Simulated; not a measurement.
# HfNiS4: what a guessed cell relaxes into, part 2 of 3

The task: take a trial cell of HfNiS4 to zero force and stress.

DFT PBE, scalar-relativistic, plane waves, PAW. The steps go on from the part before.

### 3 Rough relaxation on the coarse mesh

File input.yaml:

```yaml
crystal:
  lattice:
    - [0.0, 4.05225491, 4.05225491]
    - [4.05225491, 0.0, 4.05225491]
    - [4.05225491, 4.05225491, 0.0]
  atoms:
    - { symbol: Hf, position: [0.25, 0.25, 0.25] }
    - { symbol: Ni, position: [0.5, 0.5, 0.5], spin: 2.0 }
    - { symbol: S, position: [0.8747362, 0.3757914, 0.8747362] }
    - { symbol: S, position: [0.8747362, 0.8747362, 0.3757914] }
    - { symbol: S, position: [0.8747362, 0.8747362, 0.8747362] }
    - { symbol: S, position: [0.3757914, 0.8747362, 0.8747362] }
basis:
  ecutwfc: 420
kpoints:
  mp_grid: { grid: [4, 4, 4] }
hamiltonian:
  xc: pbe
scf:
  occupations: { method: gaussian, width: 0.1 }
  lower_state_search: "off"
output:
  forces: true
  stress: true
  eigenvalues: true
  populations: true
magnetization:
  spin_polarized: true
relax:
  adjacent_minimum: "off"
  f_tol: 0.04
  max_steps: 70
  cell: { stress_tol: 0.4 }
```

Launch:

```bash
> dft run input.yaml --threads 1 --pin off --max-ram 2560MiB --backend cpu --events-out ev --progress --plain --runs-dir out
```

Output:

```text
Warning: RAYON_NUM_THREADS=1 ignored (pool sized by the plan → 1); use --threads N
Engine: dft, aarch64-unknown-linux-gnu
Pseudopotentials: kind: paw
Pseudopotential: Hf, paw, valence charge 26, recommended cutoff 420 eV (normal), Hf.paw
Pseudopotential: Ni, paw, valence charge 18, recommended cutoff 420 eV (normal), Ni.paw
Pseudopotential: S, paw, valence charge 6, recommended cutoff 420 eV (normal), S.paw
Functional definition: PBE
  parameter kappa = 0.804
  parameter beta = 0.06672455060314922
  exchange = pbe_x(kappa = kappa, mu = beta*pi^2/3)
  correlation = pbe_c(beta = beta)
Crystal: 6 atoms, lattice volume = 133.082 Å³
Basis set: ecut = 420 eV, 2637 PW (Γ), exchange–correlation on 80×80×80 points (8 copies of the dense FFT grid, shifted against one another)
Bands: 42, of which v1, the nominal top of the filled ones, is band 34 counted from 1 (33 counted from 0)
Symmetry: 24 space group operations
Space group: F-43m (ITA 216), of the structure as read, at distance tolerance 5.1e-5 Å
Magnetic group: BNS 216.74 (UNI 1576), of the structure as read, at distance tolerance 5.1e-5 Å
k-points: 8 of 64 (time reversal used)
Non-local potential: Hf, projectors of the file, l = 0: 3, l = 1: 2, l = 2: 2, l = 3: 3
Non-local potential: Ni, projectors of the file, l = 0: 3, l = 1: 2, l = 2: 3, l = 3: 1
Non-local potential: S, projectors of the file, l = 0: 2, l = 1: 2, l = 2: 2
PAW form: soft (Blöchl's): semilocal exchange-correlation on the pseudo side does not see the compensation charge
PAW one-centre angular grid: Hf, 590 points (default); XC on 64 Gauss nodes
PAW one-centre angular grid: Ni, 590 points (default); XC on 64 Gauss nodes
PAW one-centre angular grid: S, 110 points (default); XC on 64 Gauss nodes
Initial density: superposition of atomic densities (chi_scale 0.1, normalization cell, long waves kept (reshape's long-wave potential 0.01 eV rms))
Starting moments: Σ|m| = 2 μB on 1 of 6 sites
Initial wavefunctions: pseudopotential atomic-orbital guess
Functional: x = pbe(κ = 0.804, μ = 0.2195149727645171), c = pbe(β = 0.06672455060314922)
SCF iter   1: F=—  HF=-25168.356363 eV  |F-HF|=—  |Δ(HF+E_count)|=         —  Δρ=2.53e-1 (↑8.81e-2 ↓2.53e-1)  dr2=1.95e2  dr2_m=9.00e0  M=3.833 μB ∫|m|=4.711 μB  β_m=0.30  ethr=3.10e-3  ⟨swp⟩=4.7  Hψ=2112  notcnv=0
preconditioner: auto → Kerker (q_TF=auto, 2.439 Å⁻¹)  [metal: Δε(μ)=0.088 eV  Ē_g=8.799 eV  σ=0.100 eV  W_gap=0.44  n_scr=26 (ndim 8)  ℏωp=23.2 eV  f_vac=0.000  D(μ)=9.14/eV (n_scr^D=112)]
spin=Collinear: Kerker preconditioning applied to the charge; magnetization (m = ρ↑ − ρ↓) channel mixes plain (no charge-response kernel on spin).
SCF iter   2: F=—  HF=-25179.743184 eV  |F-HF|=—  |Δ(HF+E_count)|=    1.14e1  Δρ=2.51e-1 (↑5.25e-2 ↓2.51e-1)  dr2=8.37e1  dr2_m=1.30e1  M=0.103 μB ∫|m|=0.200 μB  β_m=0.30  ethr=3.10e-3  ⟨swp⟩=3.8  Hψ=2132  notcnv=0  defer=19
SCF iter   3: F=—  HF=-25165.355427 eV  |F-HF|=—  |Δ(HF+E_count)|=    1.44e1  Δρ=1.80e-1 (↑1.89e-2 ↓1.80e-1)  dr2=3.38e1  dr2_m=1.11e1  M=0.379 μB ∫|m|=0.379 μB  β_m=0.30  ethr=3.10e-3  ⟨swp⟩=3.1  Hψ=1719  notcnv=0  defer=40
SCF iter   4: F=—  HF=-25164.281529 eV  |F-HF|=—  |Δ(HF+E_count)|=    1.07e0  Δρ=1.84e-1 (↑7.08e-2 ↓1.84e-1)  dr2=8.80e1  dr2_m=4.01e0  M=3.429 μB ∫|m|=4.632 μB  β_m=0.30  ethr=3.10e-3  ⟨swp⟩=3.4  Hψ=1592  notcnv=0  defer=44
SCF iter   5: F=—  HF=-25161.870640 eV  |F-HF|=—  |Δ(HF+E_count)|=    2.41e0  Δρ=7.16e-2 (↑5.94e-2 ↓7.16e-2)  dr2=6.05e-1  dr2_m=5.17e0  M=1.180 μB ∫|m|=1.691 μB  β_m=0.30  ethr=3.10e-3  ⟨swp⟩=2.5  Hψ=1058  notcnv=0  defer=22
SCF iter   6: F=—  HF=-25164.065118 eV  |F-HF|=—  |Δ(HF+E_count)|=    2.19e0  Δρ=1.58e-1 (↑2.21e-2 ↓1.58e-1)  dr2=2.26e1  dr2_m=9.62e0  M=0.382 μB ∫|m|=0.474 μB  β_m=0.30  ethr=8.89e-4  ⟨swp⟩=2.2  Hψ=1433  notcnv=0  defer=42
SCF iter   7: F=—  HF=-25162.223722 eV  |F-HF|=—  |Δ(HF+E_count)|=    1.84e0  Δρ=6.16e-2 (↑4.26e-2 ↓6.16e-2)  dr2=6.78e-1  dr2_m=3.30e0  M=1.081 μB ∫|m|=1.536 μB  β_m=0.30  ethr=8.89e-4  ⟨swp⟩=2.7  Hψ=1453  notcnv=0  defer=44
SCF iter   8: F=—  HF=-25162.551401 eV  |F-HF|=—  |Δ(HF+E_count)|=   3.28e-1  Δρ=8.69e-2 (↑2.72e-2 ↓8.69e-2)  dr2=5.19e0  dr2_m=3.95e0  M=0.721 μB ∫|m|=0.992 μB  β_m=0.30  ethr=8.89e-4  ⟨swp⟩=1.6  Hψ=829  notcnv=0  defer=43
SCF iter   9: F=—  HF=-25162.404519 eV  |F-HF|=—  |Δ(HF+E_count)|=   1.47e-1  Δρ=3.09e-2 (↑3.09e-2 ↓2.77e-2)  dr2=2.73e-2  dr2_m=1.04e0  M=1.211 μB ∫|m|=1.730 μB  β_m=0.30  ethr=8.89e-4  ⟨swp⟩=1.9  Hψ=721  notcnv=0  defer=43
SCF iter  10: F=—  HF=-25162.508719 eV  |F-HF|=—  |Δ(HF+E_count)|=   1.04e-1  Δρ=4.85e-2 (↑2.30e-2 ↓4.85e-2)  dr2=9.94e-1  dr2_m=1.56e0  M=0.978 μB ∫|m|=1.376 μB  β_m=0.30  ethr=4.02e-5  ⟨swp⟩=2.2  Hψ=1214  notcnv=0  defer=40
SCF iter  11: F=—  HF=-25162.581402 eV  |F-HF|=—  |Δ(HF+E_count)|=   7.27e-2  Δρ=4.02e-2 (↑1.55e-2 ↓4.02e-2)  dr2=9.41e-1  dr2_m=9.42e-1  M=0.927 μB ∫|m|=1.301 μB  β_m=0.30  ethr=4.02e-5  ⟨swp⟩=1.5  Hψ=713  notcnv=0  defer=40
Mixer restart at iter 11: flushing history
spin-set hold released at iteration 11 (the charge has settled, or the pull on large starting moments outlasts its swing): the magnetisation degrees of freedom join the quasi-Newton model from the next iteration; the mixer history was flushed
SCF iter  12: F=—  HF=-25162.974656 eV  |F-HF|=—  |Δ(HF+E_count)|=   3.93e-1  Δρ=1.05e-1 (↑2.59e-2 ↓1.05e-1)  dr2=2.21e1  dr2_m=1.95e0  M=1.977 μB ∫|m|=2.851 μB  β_m=0.13  ethr=4.02e-5  ⟨swp⟩=3.2  Hψ=1434  notcnv=0  defer=41  recentre
SCF iter  13: F=—  HF=-25162.629366 eV  |F-HF|=—  |Δ(HF+E_count)|=   3.45e-1  Δρ=5.05e-2 (↑1.22e-2 ↓5.05e-2)  dr2=2.10e0  dr2_m=1.19e0  M=0.787 μB ∫|m|=1.135 μB  β_m=0.02  ethr=4.02e-5  ⟨swp⟩=2.9  Hψ=1425  notcnv=0  defer=34
SCF iter  14: F=—  HF=-25162.583925 eV  |F-HF|=—  |Δ(HF+E_count)|=   4.54e-2  Δρ=1.64e-2 (↑1.50e-2 ↓1.64e-2)  dr2=2.59e-2  dr2_m=3.01e-1  M=1.074 μB ∫|m|=1.497 μB  β_m=0.02  ethr=4.02e-5  ⟨swp⟩=2.0  Hψ=1308  notcnv=0  defer=31
SCF iter  15: F=—  HF=-25162.601884 eV  |F-HF|=—  |Δ(HF+E_count)|=   1.80e-2  Δρ=1.27e-2 (↑1.27e-2 ↓1.25e-2)  dr2=1.30e-2  dr2_m=1.92e-1  M=1.059 μB ∫|m|=1.475 μB  β_m=0.06  ethr=3.81e-5  ⟨swp⟩=1.5  Hψ=715  notcnv=0  defer=31
SCF iter  16: F=—  HF=-25162.655167 eV  |F-HF|=—  |Δ(HF+E_count)|=   5.33e-2  Δρ=2.72e-2 (↑3.81e-3 ↓2.72e-2)  dr2=8.73e-1  dr2_m=2.86e-1  M=0.740 μB ∫|m|=1.109 μB  β_m=0.02  ethr=1.91e-5  ⟨swp⟩=2.0  Hψ=998  notcnv=0  defer=31  recentre
SCF iter  17: F=—  HF=-25162.656602 eV  |F-HF|=—  |Δ(HF+E_count)|=   1.43e-3  Δρ=3.38e-2 (↑5.00e-3 ↓3.38e-2)  dr2=1.23e0  dr2_m=4.51e-1  M=0.736 μB ∫|m|=1.096 μB  β_m=0.03  ethr=1.91e-5  ⟨swp⟩=1.5  Hψ=816  notcnv=0  defer=33
SCF iter  18: F=—  HF=-25162.640918 eV  |F-HF|=—  |Δ(HF+E_count)|=   1.57e-2  Δρ=8.32e-3 (↑2.28e-3 ↓8.32e-3)  dr2=7.93e-2  dr2_m=3.23e-2  M=0.800 μB ∫|m|=1.180 μB  β_m=0.05  ethr=1.91e-5  ⟨swp⟩=2.1  Hψ=1212  notcnv=0  defer=33
SCF iter  19: F=—  HF=-25162.638844 eV  |F-HF|=—  |Δ(HF+E_count)|=   2.07e-3  Δρ=2.99e-3 (↑1.24e-3 ↓2.99e-3)  dr2=1.31e-2  dr2_m=3.95e-3  M=0.776 μB ∫|m|=1.156 μB  β_m=0.18  ethr=1.91e-5  ⟨swp⟩=1.5  Hψ=797  notcnv=0  defer=34
SCF iter  20: F=—  HF=-25162.638220 eV  |F-HF|=—  |Δ(HF+E_count)|=   6.24e-4  Δρ=1.83e-3 (↑7.71e-4 ↓1.83e-3)  dr2=6.18e-3  dr2_m=8.01e-4  M=0.765 μB ∫|m|=1.133 μB  β_m=0.39  ethr=1.91e-5  ⟨swp⟩=1.4  Hψ=642  notcnv=0  defer=34
SCF iter  21: F=—  HF=-25162.639351 eV  |F-HF|=—  |Δ(HF+E_count)|=   1.13e-3  Δρ=2.05e-3 (↑7.38e-4 ↓2.05e-3)  dr2=8.37e-3  dr2_m=7.79e-4  M=0.861 μB ∫|m|=1.200 μB  β_m=0.69  ethr=9.09e-6  ⟨swp⟩=1.9  Hψ=698  notcnv=0  defer=34
SCF iter  22: F=—  HF=-25162.639643 eV  |F-HF|=—  |Δ(HF+E_count)|=   2.92e-4  Δρ=2.21e-3 (↑5.98e-4 ↓2.21e-3)  dr2=9.10e-3  dr2_m=9.88e-4  M=0.889 μB ∫|m|=1.195 μB  β_m=0.85  ethr=9.09e-6  ⟨swp⟩=1.0  Hψ=631  notcnv=0  defer=34
SCF iter  23: F=—  HF=-25162.639743 eV  |F-HF|=—  |Δ(HF+E_count)|=   1.00e-4  Δρ=5.20e-4 (↑3.42e-4 ↓5.20e-4)  dr2=7.27e-4  dr2_m=6.37e-5  M=0.909 μB ∫|m|=1.170 μB  β_m=0.92  ethr=9.09e-6  ⟨swp⟩=1.1  Hψ=633  notcnv=0  defer=34
SCF iter  24: F=—  HF=-25162.640027 eV  |F-HF|=—  |Δ(HF+E_count)|=   2.85e-4  Δρ=4.13e-4 (↑1.23e-4 ↓4.13e-4)  dr2=3.17e-4  dr2_m=4.84e-5  M=0.934 μB ∫|m|=1.138 μB  β_m=0.80  ethr=1.07e-6  ⟨swp⟩=2.0  Hψ=1061  notcnv=0  defer=34
SCF iter  25: F=—  HF=-25162.640068 eV  |F-HF|=—  |Δ(HF+E_count)|=   4.04e-5  Δρ=2.29e-4 (↑8.97e-5 ↓2.29e-4)  dr2=5.04e-5  dr2_m=2.42e-5  M=0.953 μB ∫|m|=1.137 μB  β_m=0.59  ethr=4.66e-7  ⟨swp⟩=2.0  Hψ=1030  notcnv=0  defer=34
SCF iter  26: F=—  HF=-25162.640223 eV  |F-HF|=—  |Δ(HF+E_count)|=   1.56e-4  Δρ=2.16e-4 (↑8.13e-5 ↓2.16e-4)  dr2=1.21e-4  dr2_m=8.89e-6  M=1.007 μB ∫|m|=1.127 μB  β_m=0.84  ethr=7.41e-8  ⟨swp⟩=2.1  Hψ=1171  notcnv=0  defer=34
SCF iter  27: F=—  HF=-25162.640243 eV  |F-HF|=—  |Δ(HF+E_count)|=   1.95e-5  Δρ=3.14e-4 (↑5.37e-5 ↓3.14e-4)  dr2=1.77e-4  dr2_m=2.17e-5  M=1.023 μB ∫|m|=1.120 μB  β_m=0.58  ethr=7.41e-8  ⟨swp⟩=2.5  Hψ=1046  notcnv=0  defer=34
SCF iter  28: F=—  HF=-25162.640240 eV  |F-HF|=—  |Δ(HF+E_count)|=   2.63e-6  Δρ=5.56e-5 (↑1.32e-5 ↓5.56e-5)  dr2=6.70e-6  dr2_m=8.81e-7  M=1.024 μB ∫|m|=1.115 μB  β_m=0.79  ethr=7.41e-8  ⟨swp⟩=1.5  Hψ=668  notcnv=0  defer=36
SCF iter  29: F=—  HF=-25162.640240 eV  |F-HF|=—  |Δ(HF+E_count)|=   1.39e-7  Δρ=3.05e-5 (↑1.19e-5 ↓3.05e-5)  dr2=2.35e-6  dr2_m=1.50e-7  M=1.019 μB ∫|m|=1.114 μB  β_m=0.79  ethr=9.85e-9  ⟨swp⟩=2.0  Hψ=837  notcnv=0  defer=36
SCF iter  30: F=—  HF=-25162.640240 eV  |F-HF|=—  |Δ(HF+E_count)|=   4.90e-7  Δρ=6.51e-5 (↑7.29e-6 ↓6.51e-5)  dr2=6.51e-6  dr2_m=1.07e-6  M=1.022 μB ∫|m|=1.115 μB  β_m=0.89  ethr=3.45e-9  ⟨swp⟩=2.0  Hψ=825  notcnv=0  defer=36  recentre
SCF iter  31: F=—  HF=-25162.640240 eV  |F-HF|=—  |Δ(HF+E_count)|=   1.18e-7  Δρ=5.55e-6 (↑3.36e-6 ↓5.55e-6)  dr2=1.07e-7  dr2_m=4.37e-9  M=1.022 μB ∫|m|=1.114 μB  β_m=0.76  ethr=3.45e-9  ⟨swp⟩=1.4  Hψ=644  notcnv=0  defer=36
SCF iter  32: F=-25162.640240 eV  HF=-25162.640240 eV  |F-HF|=2.07e-10  |Δ(HF+E_count)|=   2.89e-8  Δρ=7.46e-7 (↑2.28e-7 ↓7.46e-7)  dr2=3.70e-10  dr2_m=2.30e-10  M=1.022 μB ∫|m|=1.113 μB  ethr=1.47e-10  ⟨swp⟩=8.5  Hψ=2481  notcnv=0
SCF 1 converged in 32 iterations: F = -25162.640240 eV  dr2 = 3.70e-10
relax step   1: F+E_penalty+E_count = -25162.64024040 eV  Δ(F+E_penalty+E_count) = +0.000e0 eV  max|allowed force component| = 1.009e-2 eV/Å  Δτ_max = 0.0000 Å  P = -13.882 GPa  Ω = 133.082 Å³  (32 SCF iters, dr2 threshold 1.00e-7 eV, accepted)
[... 26 lines left out ...]
relax step   2: F+E_penalty+E_count = -25164.05997917 eV  Δ(F+E_penalty+E_count) = -1.420e0 eV  max|allowed force component| = 2.287e-2 eV/Å  Δτ_max = 0.0002 Å  P = -9.962 GPa  Ω = 114.552 Å³  energy of the carried Pulay correction = +1.761e-3 eV  (15 SCF iters, dr2 threshold 6.00e-7 eV, accepted)
[... 21 lines left out ...]
relax step   3: F+E_penalty+E_count = -25164.71243791 eV  Δ(F+E_penalty+E_count) = -6.525e-1 eV  max|allowed force component| = 6.484e-2 eV/Å  Δτ_max = 0.0071 Å  P = -1.385 GPa  Ω = 97.828 Å³  energy of the carried Pulay correction = +3.594e-3 eV  (14 SCF iters, dr2 threshold 6.00e-7 eV, accepted)
[... 25 lines left out ...]
relax step   4: F+E_penalty+E_count = -25164.71912273 eV  Δ(F+E_penalty+E_count) = -6.685e-3 eV  max|allowed force component| = 8.561e-2 eV/Å  Δτ_max = 0.0139 Å  P = +0.472 GPa  Ω = 95.497 Å³  energy of the carried Pulay correction = +3.871e-3 eV  (16 SCF iters, dr2 threshold 6.00e-7 eV, accepted)
[... 22 lines left out ...]
relax step   5: F+E_penalty+E_count = -25164.72181638 eV  Δ(F+E_penalty+E_count) = -2.694e-3 eV  max|allowed force component| = 1.393e-3 eV/Å  Δτ_max = 0.0076 Å  P = -0.025 GPa  Ω = 96.085 Å³  energy of the carried Pulay correction = +3.800e-3 eV  (15 SCF iters, dr2 threshold 5.57e-7 eV, accepted)
[... 19 lines left out ...]
relax step   6: F+E_penalty+E_count = -25164.71826951 eV  Δ(F+E_penalty+E_count) = +3.547e-3 eV  max|allowed force component| = 1.367e-3 eV/Å  Δτ_max = 0.0000 Å  P = -0.033 GPa  Ω = 96.085 Å³  stress off target by 3.32e-2 GPa  SCF on the basis re-selected at this cell (its energy is not comparable with the rows above)  (12 SCF iters)
basis re-selected at this cell: Δ(F+E_penalty+E_count) = +3.547e-3 eV, ΔP = -0.008 GPa vs the last step (what re-selecting the basis moved, of the pressure what is left beyond the Pulay correction that the steps carried, after the strain that the cell walked since its last selection, with what the two solves' SCF thresholds leave and, on support functions, any second-order correction that the steps lacked; it is no measure of the basis error at this ecutwfc). The dense FFT grid was sized anew with the basis: this SCF ran on 36×36×36 points, the steps before it on 40×40×40, so part of this shift can come from that change (see relax.cell in the input reference). This SCF's stress stands 3.32e-2 GPa from its target on what of the cell is left free (relax.cell.stress_tol is 4.00e-1 GPa) and its largest allowed force component is 1.37e-3 eV/Å (relax.f_tol is 4.00e-2 eV/Å): within both
SCF converged after 12 iterations
Magnetization: 0.2629 μB (34.1314 up, 33.8686 down)
Absolute magnetization: 0.3139 μB (∫|ρ↑−ρ↓|, with the PAW one-centre terms)
Spin contamination: 0.0031 ħ² per cell (⟨S²⟩ above its minimum at these occupations)
Per-site moments (μB) at R_I (Å): [(-0.014794771469397217, 1.2436472218107184), (0.15189466814700062, 1.2431055172323995), (0.028538776859174754, 1.057813304039372), (0.028538776859175052, 1.057813304039372), (0.028538776859174695, 1.057813304039372), (0.028538776859174903, 1.057813304039372)]
Free energy (F): -25164.718270 eV
Harris-Foulkes:  -25164.718270 eV  (|F-HF|=2.10e-9)
Internal energy: -25164.676627 eV  (E = F + TS)
E sigma→0 (E₀):  -25164.697448 eV
Entropy (-TS):   -0.041643 eV (-6.940 meV/atom)
Fermi energy:    13.515953 eV
--- Per-component energies (eV) ---
  E_band       = -373.758455
  E_kinetic    = 1127.851682
  E_local      = -11128.748906  (includes V_loc(G=0)·N_el)
  E_nonlocal   = -479.169429
  E_hartree    = 4980.331559
  E_xc         = -768.298583
  E_vxc        = -719.192732  (∫ρ·V_xc dr)
  E_paw        = -10965.907556  (= ΣΔE_a)
  E_vpaw       = 864.841591  (= ΣTr[D̂ρ^β])
  E_aug_tail   = 0.000508  (compensation charges beyond the density's cutoff)
  E_ewald      = -7930.735903
  E_smearing   = -0.041643  (= −TS)
  E_closure    = -0.000000  (closes the sum)
  Σ components = -25164.718270   (vs F -25164.718270, Δ=0.00e0)
--- Forces (eV/Å), atoms counted from 1 ---
  atom   1  Hf     0.00000000    -0.00000000     0.00000000
  atom   2  Ni    -0.00000000     0.00000000    -0.00000000
  atom   3  S     -0.00136746     0.00136746    -0.00136746
  atom   4  S     -0.00136746    -0.00136746     0.00136746
  atom   5  S      0.00136746     0.00136746     0.00136746
  atom   6  S      0.00136746    -0.00136746    -0.00136746
  max |Σ_I F_I| component: 2.15e-16 eV/Å
--- Stress (GPa, compression-positive) ---
       -0.033233       0.000000       0.000000
        0.000000      -0.033233      -0.000000
        0.000000       0.000000      -0.033233
  P = ⅓ Tr σ = -0.0332 GPa (-0.332 kbar)
--- Band table (eV; the first three rows and the last of 16) ---
  k-point 0 ↑: bands = ["-88.8358", "-49.9679", "-49.2700", "-49.2700", "-49.2700", "-18.5307", "-18.5307", "-18.5307", "-3.9391", "0.0224", "0.0224", "0.0224", "0.0444", "0.0444", "0.0444", "0.0521", "1.2990", "1.2990", "1.2990", "3.9097", "6.5159", "6.5159", "6.5159", "7.7885", "7.7885", "11.0130", "12.4430", "12.4430", "12.4430", "12.9132", "12.9132", "14.6903", "14.6903", "14.6903", "14.7221", "14.7221", "14.7221", "16.1249", "16.1249", "16.1249", "16.5998", "16.5998"]
[... 3 lines left out ...]
--- Relaxed structure (5 steps of the walk, 5 accepted, 1 SCFs on fresh bases) ---
  F+E_penalty+E_count = -25164.71826951 eV   max|allowed force component| = 1.367e-3 eV/Å   (the final SCF, on the basis selected at the relaxed cell)
  cell:  # Å, volume = 96.0851 Å³
    - [-1.0662262777603787e-32, 3.6353143889123345, 3.6353143889123345]
    - [3.6353143889123345, -5.2228529244872626e-33, 3.6353143889123345]
    - [3.6353143889123345, 3.6353143889123345, -1.1553853412902096e-32]
  atoms:
    - { symbol: Hf, position: [0.25, 0.25, 0.25] }
    - { symbol: Ni, position: [0.5, 0.5, 0.5] }
    - { symbol: S, position: [0.87470047487451, 0.3758985753764701, 0.87470047487451] }
    - { symbol: S, position: [0.87470047487451, 0.87470047487451, 0.3758985753764701] }
    - { symbol: S, position: [0.87470047487451, 0.87470047487451, 0.87470047487451] }
    - { symbol: S, position: [0.3758985753764701, 0.87470047487451, 0.87470047487451] }
--- Löwdin populations: 6 sites ---
  site symbol       q [e]    m [muB]
     0     Hf     25.5311    -0.0265
     1     Ni     17.6891     0.1516
     2      S      6.0229     0.0353
     3      S      6.0229     0.0353
     4      S      6.0229     0.0353
     5      S      6.0229     0.0353
  spilling = 0.010119 (of n_electrons = 68.000000)
```

Run time: 99 s. Hardware: 1 thread of Arm Neoverse V1, shared host; peak memory 0.45 GiB.

The steps of the relaxation:

| step | E - E(step 1) (eV/cell) | largest force component (eV/Å) | pressure (GPa) | volume (Å³) |
| --- | --- | --- | --- | --- |
| 1 | 0.0000 | 0.0101 | -13.88 | 133.08 |
| 2 | -1.4197 | 0.0229 | -9.96 | 114.55 |
| 3 | -2.0722 | 0.0648 | -1.39 | 97.83 |
| 4 | -2.0789 | 0.0856 | 0.47 | 95.50 |
| 5 | -2.0816 | 0.0014 | -0.03 | 96.09 |
| 6 | -2.0780 | 0.0014 | -0.03 | 96.09 |

Step 1 is the start. Step 6 repeats the geometry before it on a plane-wave basis chosen anew for that cell, so its energy need not be comparable with the rows above.

Lengths and angles in the start's conventional setting:

|  | before | after | change |
| --- | --- | --- | --- |
| a (Å) | 8.105 | 7.271 | -10.3 % |
| b (Å) | 8.105 | 7.271 | -10.3 % |
| c (Å) | 8.105 | 7.271 | -10.3 % |
| volume (Å³/atom) | 22.18 | 16.01 | -27.8 % |
| shortest distance (Å) | 2.859 | 2.564 | -10.3 % |
| space group (0.01 Å) | F-43m | F-43m | same |

The run keeps the 24 symmetry operations of the start, so it could not have lowered the symmetry.

By site:

```
atom  moment in the atom's sphere (μB)  Löwdin electrons
 Hf1                             -0.01             25.53
 Ni2                              0.15             17.69
  S3                              0.03              6.02
  S4                              0.03              6.02
  S5                              0.03              6.02
  S6                              0.03              6.02
```

The Löwdin counts miss 0.69 of the 68 electrons, which the atomic orbitals do not span, so they are no charges.

(Part 2 of 3 ends here.)
